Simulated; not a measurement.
Program: an electronic-structure code.

The input (input.yaml):

```yaml
accuracy: low
crystal:
  lattice:
    - [-6.488951, 0.0, 0.0]
    - [0.0, -6.998156, 0.0]
    - [0.0, 0.0, 6.150587]
  atoms:
    - { symbol: Li, position: [0.11100089, -0.00584327, 0.43893022] }
    - { symbol: Ga, position: [-0.01939797, 0.27202449, 0.85950162] }
    - { symbol: Ga, position: [0.01992985, 0.6953355, 0.04456162] }
    - { symbol: H, position: [-0.15423528, 0.44335465, 0.79510478] }
    - { symbol: H, position: [0.18638395, 0.56724788, -0.05858445] }
    - { symbol: H, position: [0.27566321, 0.33497536, 0.72633218] }
    - { symbol: H, position: [-0.21444211, 0.61621507, 0.13347196] }
    - { symbol: H, position: [0.4913567, 0.67479756, 0.93528413] }
    - { symbol: H, position: [0.63514718, 0.25017761, 0.15664814] }
    - { symbol: H, position: [0.33219147, 0.41831492, 0.26989206] }
    - { symbol: H, position: [0.29119477, 0.67356863, 0.53795844] }
    - { symbol: Li, position: [0.34932052, 0.41703995, 0.97797318] }
    - { symbol: Li, position: [0.68062152, 0.91768527, 0.10719677] }
    - { symbol: Ga, position: [0.48345315, 0.78880731, 0.65813068] }
    - { symbol: Ga, position: [0.49972237, 0.24933173, 0.41441073] }
    - { symbol: H, position: [0.71803348, 0.89294334, 0.56146882] }
    - { symbol: H, position: [0.68755286, 0.28551496, 0.55796662] }
    - { symbol: H, position: [0.47803576, 1.02060721, 0.82701882] }
    - { symbol: H, position: [0.32339429, 0.08763668, 0.37812338] }
    - { symbol: H, position: [-0.09708816, 0.1084504, 0.68036557] }
    - { symbol: H, position: [-0.06633085, 0.88422584, -0.09653396] }
    - { symbol: H, position: [1.16558281, 0.77898039, 0.21630884] }
    - { symbol: H, position: [1.10413186, 0.25353999, 1.1102649] }
total_charge: -1
basis:
  ecutwfc: 420.0
kpoints:
  mp_grid: { grid: [2, 1, 2] }
hamiltonian:
  xc: pbe
scf:
  occupations: { method: fermi_dirac, width: 0.05 }
  lower_state_search: "off"
  max_iter: 74
md:
  timestep: 0.5
  n_steps: 25
  ensemble: nvt_langevin
  temperature: 2400.0
  initial_velocities: maxwell_boltzmann
  seed: 381656
  temperature_schedule: [{ n_steps: 500, end_temperature: 100.0 }]
```

Run as:

```bash
$ dft run input.yaml --threads 1 --pin off --max-ram 3072MiB --backend cpu --events-out ev --progress --plain --runs-dir out
```

Q: Does this input run?

A: The input was rejected before any iteration.

```
Error: invalid value for `md.temperature_schedule`: takes 500 steps (the sum of its n_steps), more than the run's md.n_steps: 25 — raise that, or shorten the schedule
```

Cost: the PBE dynamics run behind this (23 atoms in its input) lasted 0.15 s of wall time on one thread of Arm Neoverse V1, with a peak memory of 0.1 GiB. The host was shared, so the time is rough. The program was a development build.
